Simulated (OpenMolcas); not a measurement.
# Au⁴⁺ among point charges: CASSCF and CASPT2 levels and susceptibility

Aim: the splitting of the states of Au⁴⁺ in the field of 2 point charges, its lowest levels with spin-orbit coupling and its magnetic susceptibility.

Program: OpenMolcas 26.06. Level of theory: state-averaged CASSCF and CASPT2, spin-orbit coupling by RASSI with atomic mean-field integrals. These are calculated values, not measurements, unless marked.

**1. Starting point**

```
Species                           : Au⁴⁺ (gold, Z = 79, 75 electrons)
Basis                             : ANO-RCC-VDZP [7s6p4d2f], 59 functions
Scalar Hamiltonian                : DKH2, point nucleus
Inactive shells                   : 1s 2s 2p 3s 3p 3d 4s 4p 4d 4f 5s 5p
Active space                      : 7 electrons in 5 orbitals (5d)
Some configurations of this space : 5d7
Orbitals                          : optimised for each spin and parity, averaged over all roots
```

The outer shells:

5d7
```
5d [↑↓][↑↓][↑ ][↑ ][↑ ]
```

The ion sits among 2 point charges of -2 e arranged as a linear pair (D∞h), 1.72 Å from the ion.

The work runs as a chain of OpenMolcas steps in one folder; each step below is one input file. Labels, J, g values, rates, χT and fits are worked out afterwards by a script from the matrices that RASSI stores. The input lists half of the charges; inversion (Group=XYZ) makes the rest.

**2. Basis and integrals**

Input file a.inp:

```
&GATEWAY
Coord
1

Au 0.0 0.0 0.0
Basis=ANO-RCC-VDZP
Group=XYZ
NoMove
AngMom=0.0 0.0 0.0
AMFI
XField
1 Angstrom 0
0.000000 0.000000 1.720000 -2.000000
&SEWARD
```

The run is started by

```sh
$ OMP_NUM_THREADS=1 MOLCAS_MEM=1689 MOLCAS_PROJECT=a pymolcas a.inp > a.log
```

The log of the run:

```text
Basis set label: AU.ANO-RCC...7S6P4D2F.

      Electronic valence basis set:
      ------------------
      Associated Effective Charge  79.000000 au
      Associated Actual Charge     79.000000 au
      Nuclear Model: Point charge

      Shell  nPrim  nBasis  Cartesian Spherical Contaminant
         s      24       7        X
         p      21       6        X
         d      15       4                 X
         f      11       2                 X
                  Relativistic Douglas-Kroll-Hess integrals:
                    - DKH order of Hamiltonian: 2
                    - DKH order of Properties : 0
                  Atomic mean-field integrals
```

**3. Reference wave functions, quartets of even parity, 10 roots**

Input file a.inp:

```
&RASSCF
FileOrb=start.orb
Symmetry=1
Spin=4
nActEl=7 0 0
Inactive=15 19
Ras2=5 0
CIRoot=10 10 1
SDav=10
CIMx=300
Iter=120 100
PrWF=0.3
OrbListing=Nothing
MaxOrb=0
>>> COPY $Project.JobIph JOB001
```

start.orb holds the contracted functions of the basis, ordered by shell, or the orbitals of the step before.

The log of the run:

```text
Wave function specifications:
      -----------------------------

      Number of closed shell electrons          68
      Number of electrons in active shells       7
      Max number of holes in RAS1 space          0
      Max nr of electrons in RAS3 space          0
      Number of inactive orbitals               34
      Number of active orbitals                  5
      Number of secondary orbitals              20
      Spin quantum number                      1.5
      State symmetry                             1
Orbital specifications:
      -----------------------

      Symmetry species                           1   2
                                                ag  au
      Frozen orbitals                            0   0
      Inactive orbitals                         15  19
      Active orbitals                            5   0
      RAS1 orbitals                              0   0
      RAS2 orbitals                              5   0
      RAS3 orbitals                              0   0
      Secondary orbitals                         7  13
      Deleted orbitals                           0   0
      Number of basis functions                 27  32
      Number of CSFs                            10
      Number of root(s) required                10
      Iter CI   SX   CI       RASSCF       Energy    max ROT     max BLB   max BLB  Level Ln srch  Step   QN
          iter iter root      energy       change     param      element    value   shift minimum  type update
 Nr of preliminary CI iterations:   1
      Total energies have been shifted. Add               -18000.00 au
        1   1    8    0  -994.28653527    0.00E+00   1.92E-01*  18  25 1  6.80E-01*  0.00   0.00    SX    NO
        2   1    7    0  -994.77590459   -4.89E-01*  1.13E-01*  17  23 2  1.42E-01*  0.00   0.00    SX    NO
        3   1    7    0  -994.80924463   -3.33E-02*  2.18E-02   16  32 2  4.24E-02*  0.00   0.00    SX    NO
        4   1    6    0  -994.81332658   -4.08E-03* -1.69E-02   17  23 2  1.76E-02*  0.00   0.00    SX    NO
        5   1    6    0  -994.81402258   -6.96E-04*  2.19E-03   19  25 2 -9.22E-03*  0.00   0.76    QN   YES
        6   1    6    0  -994.81417526   -1.53E-04*  2.18E-03   18  21 1  1.41E-03*  0.00   1.16    QN   YES
        7   1    5    0  -994.81418267   -7.42E-06* -4.35E-04   18  21 1  2.54E-04*  0.00   1.13    QN   YES
        8   1    4    0  -994.81418285   -1.83E-07* -1.68E-05   18  25 1 -2.27E-05   0.00   1.05    QN   YES
        9   1    3    0  -994.81418285   -8.26E-10   4.09E-07   18  25 1 -1.38E-06   0.00   1.04    QN   YES
      Convergence after  9 iterations
       10   1    3    0  -994.81418285    0.00E+00   4.09E-07   17  20 2  1.16E-07   0.00   1.04    QN   YES
      Natural orbitals and occupation numbers for root  1
      sym 1:   1.955703   1.044297   1.000000   1.044297   1.955703
      Natural orbitals and occupation numbers for root  2
      sym 1:   1.500000   1.500000   1.000000   1.500000   1.500000
      Natural orbitals and occupation numbers for root  3
      sym 1:   1.500000   1.500000   1.000000   1.500000   1.500000
::    RASSCF root number  1 Total energy: -18994.89420368
::    RASSCF root number  2 Total energy: -18994.86318269
::    RASSCF root number  3 Total energy: -18994.86318269
::    RASSCF root number  4 Total energy: -18994.84446519
::    RASSCF root number  5 Total energy: -18994.84446519
::    RASSCF root number  6 Total energy: -18994.82713336
::    RASSCF root number  7 Total energy: -18994.82713336
::    RASSCF root number  8 Total energy: -18994.76715394
::    RASSCF root number  9 Total energy: -18994.70545421
::    RASSCF root number 10 Total energy: -18994.70545421
```

**4. Reference wave functions, doublets of even parity, 40 roots**

Input file a.inp:

```
&RASSCF
FileOrb=start.orb
Symmetry=1
Spin=2
nActEl=7 0 0
Inactive=15 19
Ras2=5 0
CIRoot=40 40 1
SDav=40
CIMx=300
Iter=120 100
PrWF=0.3
OrbListing=Nothing
MaxOrb=0
>>> COPY $Project.JobIph JOB002
```

The run is started by

```sh
$ OMP_NUM_THREADS=1 MOLCAS_MEM=1689 MOLCAS_PROJECT=a pymolcas a.inp > a.log
```

The log of the run:

```text
Wave function specifications:
      -----------------------------

      Number of closed shell electrons          68
      Number of electrons in active shells       7
      Max number of holes in RAS1 space          0
      Max nr of electrons in RAS3 space          0
      Number of inactive orbitals               34
      Number of active orbitals                  5
      Number of secondary orbitals              20
      Spin quantum number                      0.5
      State symmetry                             1
Orbital specifications:
      -----------------------

      Symmetry species                           1   2
                                                ag  au
      Frozen orbitals                            0   0
      Inactive orbitals                         15  19
      Active orbitals                            5   0
      RAS1 orbitals                              0   0
      RAS2 orbitals                              5   0
      RAS3 orbitals                              0   0
      Secondary orbitals                         7  13
      Deleted orbitals                           0   0
      Number of basis functions                 27  32
      Number of CSFs                            40
      Number of root(s) required                40
      Iter CI   SX   CI       RASSCF       Energy    max ROT     max BLB   max BLB  Level Ln srch  Step   QN
          iter iter root      energy       change     param      element    value   shift minimum  type update
 Nr of preliminary CI iterations:   1
      Total energies have been shifted. Add               -18000.00 au
        1   1    7    0  -994.71367358    0.00E+00  -3.59E-03   19  26 1 -8.21E-03*  0.00   0.00    SX    NO
        2   1    6    0  -994.71383879   -1.65E-04*  1.02E-03   19  25 2 -3.83E-03*  0.00   0.00    SX    NO
        3   1    6    0  -994.71385350   -1.47E-05*  4.80E-04   10  32 2 -1.36E-03*  0.00   0.00    SX    NO
        4   1    6    0  -994.71385645   -2.95E-06*  2.21E-04   19  25 2 -6.72E-04*  0.00   0.00    SX    NO
        5   1    5    0  -994.71385708   -6.29E-07*  6.67E-05   10  32 2 -2.96E-04*  0.00   0.69    QN   YES
        6   1    4    0  -994.71385725   -1.71E-07* -1.52E-05   18  21 1  1.33E-05   0.00   1.01    QN   YES
        7   1    4    0  -994.71385725   -8.11E-10  -8.36E-06   18  21 1  4.67E-06   0.00   2.50    QN   YES
      Convergence after  7 iterations
        8   1    4    0  -994.71385725   -1.53E-10  -8.36E-06   19  26 1  4.75E-08   0.00   2.50    QN   YES
      Natural orbitals and occupation numbers for root  1
      sym 1:   1.930861   1.953918   0.146006   1.042610   1.926606
      Natural orbitals and occupation numbers for root  2
      sym 1:   1.042610   1.926606   0.146006   1.953918   1.930861
      Natural orbitals and occupation numbers for root  3
      sym 1:   1.018351   1.978270   1.006759   1.018351   1.978270
::    RASSCF root number  1 Total energy: -18994.85209372
::    RASSCF root number  2 Total energy: -18994.85209372
::    RASSCF root number  3 Total energy: -18994.83478659
::    RASSCF root number  4 Total energy: -18994.81706768
::    RASSCF root number  5 Total energy: -18994.81706768
::    RASSCF root number  6 Total energy: -18994.81314049
::    RASSCF root number  7 Total energy: -18994.81314049
::    RASSCF root number  8 Total energy: -18994.80367127
::    RASSCF root number  9 Total energy: -18994.79280400
::    RASSCF root number 10 Total energy: -18994.79280400
::    RASSCF root number 11 Total energy: -18994.78436002
::    RASSCF root number 12 Total energy: -18994.78436002
::    RASSCF root number 13 Total energy: -18994.78108501
::    RASSCF root number 14 Total energy: -18994.78108501
::    RASSCF root number 15 Total energy: -18994.74755954
::    RASSCF root number 16 Total energy: -18994.74755954
::    RASSCF root number 17 Total energy: -18994.74678435
::    RASSCF root number 18 Total energy: -18994.74678435
::    RASSCF root number 19 Total energy: -18994.74111325
::    RASSCF root number 20 Total energy: -18994.74111325
::    RASSCF root number 21 Total energy: -18994.73700092
::    RASSCF root number 22 Total energy: -18994.73700092
::    RASSCF root number 23 Total energy: -18994.72124699
::    RASSCF root number 24 Total energy: -18994.70424736
::    RASSCF root number 25 Total energy: -18994.69653134
::    RASSCF root number 26 Total energy: -18994.69653134
::    RASSCF root number 27 Total energy: -18994.66429802
::    RASSCF root number 28 Total energy: -18994.66429802
::    RASSCF root number 29 Total energy: -18994.66012875
::    RASSCF root number 30 Total energy: -18994.66012875
```

**5. State interaction with spin-orbit coupling**

Input file a.inp:

```
&RASSI
NrOfJobIphs=2 10 40
1 2 3 4 5 6 7 8 9 10
1 2 3 4 5 6 7 8 9 10 11 12 13 14 15 16 17 18 19 20 21 22 23 24 25 26 27
28 29 30 31 32 33 34 35 36 37 38 39 40
IphNames
JOB001
JOB002
EJob
SpinOrbit
DIPRint=1.0
SOCoupling=1000.0
Subsets=2
Property=9
'ANGMOM' 1 'ANGMOM' 2 'ANGMOM' 3 'MLTPL  1' 1 'MLTPL  1' 2 'MLTPL  1' 3
'AMFI' 1 'AMFI' 2 'AMFI' 3
SOProperty=3
'ANGMOM' 1 'ANGMOM' 2 'ANGMOM' 3
```

The log of the run:

```text
SPIN-FREE ENERGIES:
  (Shifted by EMIN (a.u.) =     -18994.8942036843)

 SF State       Relative EMIN(au)   Rel lowest level(eV)    D:o, cm**(-1)      L_eff

     1             0.0000000000        0.0000000000              0.0000         2.0
     2             0.0310209911        0.8441241717           6808.3206         3.0
     3             0.0310209911        0.8441241717           6808.3206         3.0
    11             0.0421099627        1.1458704594           9242.0685         3.5
    12             0.0421099627        1.1458704594           9242.0685         3.5
     4             0.0497384907        1.3534532811          10916.3369         2.7
     5             0.0497384907        1.3534532811          10916.3369         2.7
    13             0.0594170911        1.6168214169          13040.5442         4.3
     6             0.0670703204        1.8250763928          14720.2338         2.9
     7             0.0670703204        1.8250763928          14720.2338         2.9
    14             0.0771360040        2.0989775985          16929.3960         3.3
    15             0.0771360040        2.0989775985          16929.3960         3.3
    16             0.0810631944        2.2058418924          17791.3147         4.1
    17             0.0810631944        2.2058418924          17791.3147         4.1
    18             0.0905324105        2.4635123898          19869.5674         3.7
    19             0.1013996866        2.7592260367          22254.6588         3.8
    20             0.1013996866        2.7592260367          22254.6588         3.8
    21             0.1098436672        2.9889984553          24107.8984         4.3
    22             0.1098436672        2.9889984553          24107.8984         4.3
    23             0.1131186741        3.0781159321          24826.6793         2.9
    24             0.1131186741        3.0781159321          24826.6793         2.9
     8             0.1270497466        3.4571997265          27884.1963         2.3
    25             0.1466441408        3.9903903548          32184.6687         4.3
    26             0.1466441408        3.9903903548          32184.6687         4.3
    27             0.1474193334        4.0114844222          32354.8039         4.3
    28             0.1474193334        4.0114844222          32354.8039         4.3
    29             0.1530904363        4.1658029930          33599.4671         3.6
    30             0.1530904363        4.1658029930          33599.4671         3.6
    31             0.1572027653        4.2777051661          34502.0190         2.8
    32             0.1572027653        4.2777051661          34502.0190         2.8
    33             0.1729566948        4.7063914272          37959.6068         2.3
    10             0.1887494765        5.1361349075          41425.7218         1.5
     9             0.1887494765        5.1361349075          41425.7218         1.5
    34             0.1899563267        5.1689749752          41690.5948         2.0
    35             0.1976723414        5.3789384329          43384.0643         4.7
    36             0.1976723414        5.3789384329          43384.0643         4.7
    37             0.2299056680        6.2560519317          50458.4617         3.2
    38             0.2299056680        6.2560519317          50458.4617         3.2
    39             0.2340749328        6.3695034076          51373.5096         5.0
    40             0.2340749328        6.3695034076          51373.5096         5.0
Eigenvalues of complex Hamiltonian:
   -----------------------------------
  (Shifted by EMIN (a.u.) =     -18994.8942036843)

 SO State       Relative EMIN(au)   Rel lowest level(eV)    D:o, cm**(-1)     J-value

     1            -0.0433182845        0.0000000000              0.0000         2.8
     2            -0.0433182845        0.0000000000              0.0000         2.8
     3            -0.0342810436        0.2459158529           1983.4451         3.7
     4            -0.0342810436        0.2459158529           1983.4451         3.7
     5            -0.0247621454        0.5049382681           4072.6018         1.6
     6            -0.0247621454        0.5049382681           4072.6018         1.6
     7            -0.0132436267        0.8183731304           6600.6244         3.5
     8            -0.0132436267        0.8183731304           6600.6244         3.5
     9            -0.0116486491        0.8617746820           6950.6816         2.9
    10            -0.0116486491        0.8617746820           6950.6816         2.9
    11             0.0064362084        1.3538887250          10919.8490         3.3
    12             0.0064362084        1.3538887250          10919.8490         3.3
    13             0.0181192227        1.6717997385          13483.9742         2.4
    14             0.0181192227        1.6717997385          13483.9742         2.4
    15             0.0200743625        1.7250018038          13913.0778         2.9
    16             0.0200743625        1.7250018038          13913.0778         2.9
    17             0.0334031971        2.0876978694          16838.4189         3.4
    18             0.0334031971        2.0876978694          16838.4189         3.4
    19             0.0340757866        2.1059999631          16986.0352         2.4
    20             0.0340757866        2.1059999631          16986.0352         2.4
    21             0.0421326524        2.3252384480          18754.3129         1.6
    22             0.0421326524        2.3252384480          18754.3129         1.6
    23             0.0442781361        2.3836200340          19225.1921         2.0
    24             0.0442781361        2.3836200340          19225.1921         2.0
    25             0.0443722544        2.3861811238          19245.8487         3.9
    26             0.0443722544        2.3861811238          19245.8487         3.9
    27             0.0459156828        2.4281799511          19584.5921         3.6
    28             0.0459156828        2.4281799511          19584.5921         3.6
    29             0.0578588005        2.7531687383          22205.8034         3.0
    30             0.0578588005        2.7531687383          22205.8034         3.0
    31             0.0659203616        2.9725349925          23975.1116         3.9
    32             0.0659203616        2.9725349925          23975.1116         3.9
    33             0.0693861323        3.0668434185          24735.7603         3.8
    34             0.0693861323        3.0668434185          24735.7603         3.8
    35             0.0725395907        3.1526533919          25427.8645         3.1
    36             0.0725395907        3.1526533919          25427.8645         3.1
    37             0.0734660575        3.1778638382          25631.2004         2.2
    38             0.0734660575        3.1778638382          25631.2004         2.2
    39             0.0883892775        3.5839453422          28906.4686         2.8
    40             0.0883892775        3.5839453422          28906.4686         2.8
    41             0.0913152153        3.6635641660          29548.6377         3.2
Weights of the five most important spin-orbit-free states for each spin-orbit state.

 SO State  Total energy (au)           Spin-free states, spin, and weights
 -------------------------------------------------------------------------------------------------------
    1        -0.043318       1 1.5  0.5048   11 0.5  0.1276   12 0.5  0.1276   14 0.5  0.0353   15 0.5  0.0353
    2        -0.043318       1 1.5  0.5048   11 0.5  0.1276   12 0.5  0.1276   14 0.5  0.0353   15 0.5  0.0353
    3        -0.034281       1 1.5  0.6056   18 0.5  0.0891    4 1.5  0.0879    5 1.5  0.0879   20 0.5  0.0351
    4        -0.034281       1 1.5  0.6056   18 0.5  0.0891    4 1.5  0.0879    5 1.5  0.0879   20 0.5  0.0351
    5        -0.024762       2 1.5  0.4593    3 1.5  0.4593   28 0.5  0.0342   27 0.5  0.0342   35 0.5  0.0055
    6        -0.024762       2 1.5  0.4593    3 1.5  0.4593   28 0.5  0.0342   27 0.5  0.0342   36 0.5  0.0055
    7        -0.013244       5 1.5  0.1717    4 1.5  0.1717   17 0.5  0.1188   16 0.5  0.1188    6 1.5  0.0957
    8        -0.013244       5 1.5  0.1717    4 1.5  0.1717   17 0.5  0.1188   16 0.5  0.1188    6 1.5  0.0957
    9        -0.011649       2 1.5  0.2763    3 1.5  0.2763    6 1.5  0.1508    7 1.5  0.1508   22 0.5  0.0546
   10        -0.011649       2 1.5  0.2763    3 1.5  0.2763    6 1.5  0.1508    7 1.5  0.1508   22 0.5  0.0546
   11         0.006436       4 1.5  0.2372    5 1.5  0.2372    7 1.5  0.0837    6 1.5  0.0837   23 0.5  0.0744
   12         0.006436       4 1.5  0.2372    5 1.5  0.2372    7 1.5  0.0837    6 1.5  0.0837   23 0.5  0.0744
```

These steps took 9.3 s in all on 1 thread of Arm Neoverse V2, shared host.

States without spin-orbit coupling:

```
 state  degeneracy  E (cm-1)  free-ion L (%)
4Sigma           1         0          P (59)
  4Phi           2      6808         F (100)
   2Pi           2      9242          H (36)
   4Pi           2     10916          F (81)
2Sigma           1     13041          H (70)
4Delta           2     14720         F (100)
2Delta           2     16929          D (41)
2Delta           2     17791          G (51)
2Sigma           1     19870          G (87)
   2Pi           2     22255          G (64)
  2Phi           2     24108          G (63)
   2Pi           2     24827          P (53)
4Sigma           1     27884          F (59)
  2Phi           2     32185          H (51)
2Gamma           2     32355          G (72)
2Delta           2     33599          G (44)
   2Pi           2     34502          D (73)
2Sigma           1     37960          P (69)
   4Pi           2     41426          P (81)
2Sigma           1     41691          D (99)
2Gamma           2     43384          H (72)
2Delta           2     50458          F (51)
    2H           2     51374         H (100)
2Sigma           1     54546          F (61)
```

With spin-orbit coupling:

```tsv
E (cm-1)	Degeneracy	2S+1	g
0.0	2	4	0.00 0.00 4.73
1983	2	4	1.72 5.33 5.33
4073	2	4	0.00 0.00 11.84
6601	2	4	0.00 0.00 6.29
6951	2	4	0.00 0.00 8.57
10920	2	4	0.00 0.00 3.65
13484	2	4	0.00 0.00 3.14
13913	2	4	0.38 0.38 0.49
16838	2	2	0.77 0.77 1.77
16986	2	4	0.00 0.00 5.34
18754	2	4	0.00 0.00 8.94
19225	2	4	0.00 0.00 6.06
19246	2	2	0.83 4.29 4.29
19585	2	2	0.00 0.00 2.86
22206	2	4	0.98 1.64 1.64
23975	2	2	0.00 0.00 6.20
24736	2	2	0.00 0.00 2.84
25428	2	4	1.21 2.51 2.51
25631	2	4	0.00 0.00 2.77
28906	2	2	0.00 0.00 5.77
29549	2	2	0.00 0.00 8.32
29664	2	4	0.00 0.00 3.07
31101	2	2	1.29 3.07 3.07
33703	2	2	1.10 2.22 2.22
```

The table of states holds 24 of 29 computed; the rest, higher up, is left out. Principal g values are given for doublets only; a zero marks a field direction without first-order Zeeman splitting.

Powder χT (cm³ K/mol): 0.70 at 2 K, 0.70 at 5 K, 0.71 at 10 K, 0.72 at 20 K, 0.75 at 50 K, 0.80 at 100 K, 0.85 at 150 K, 0.90 at 200 K, 0.95 at 250 K, 1.00 at 300 K.

(Part 1 of 2 ends here.)
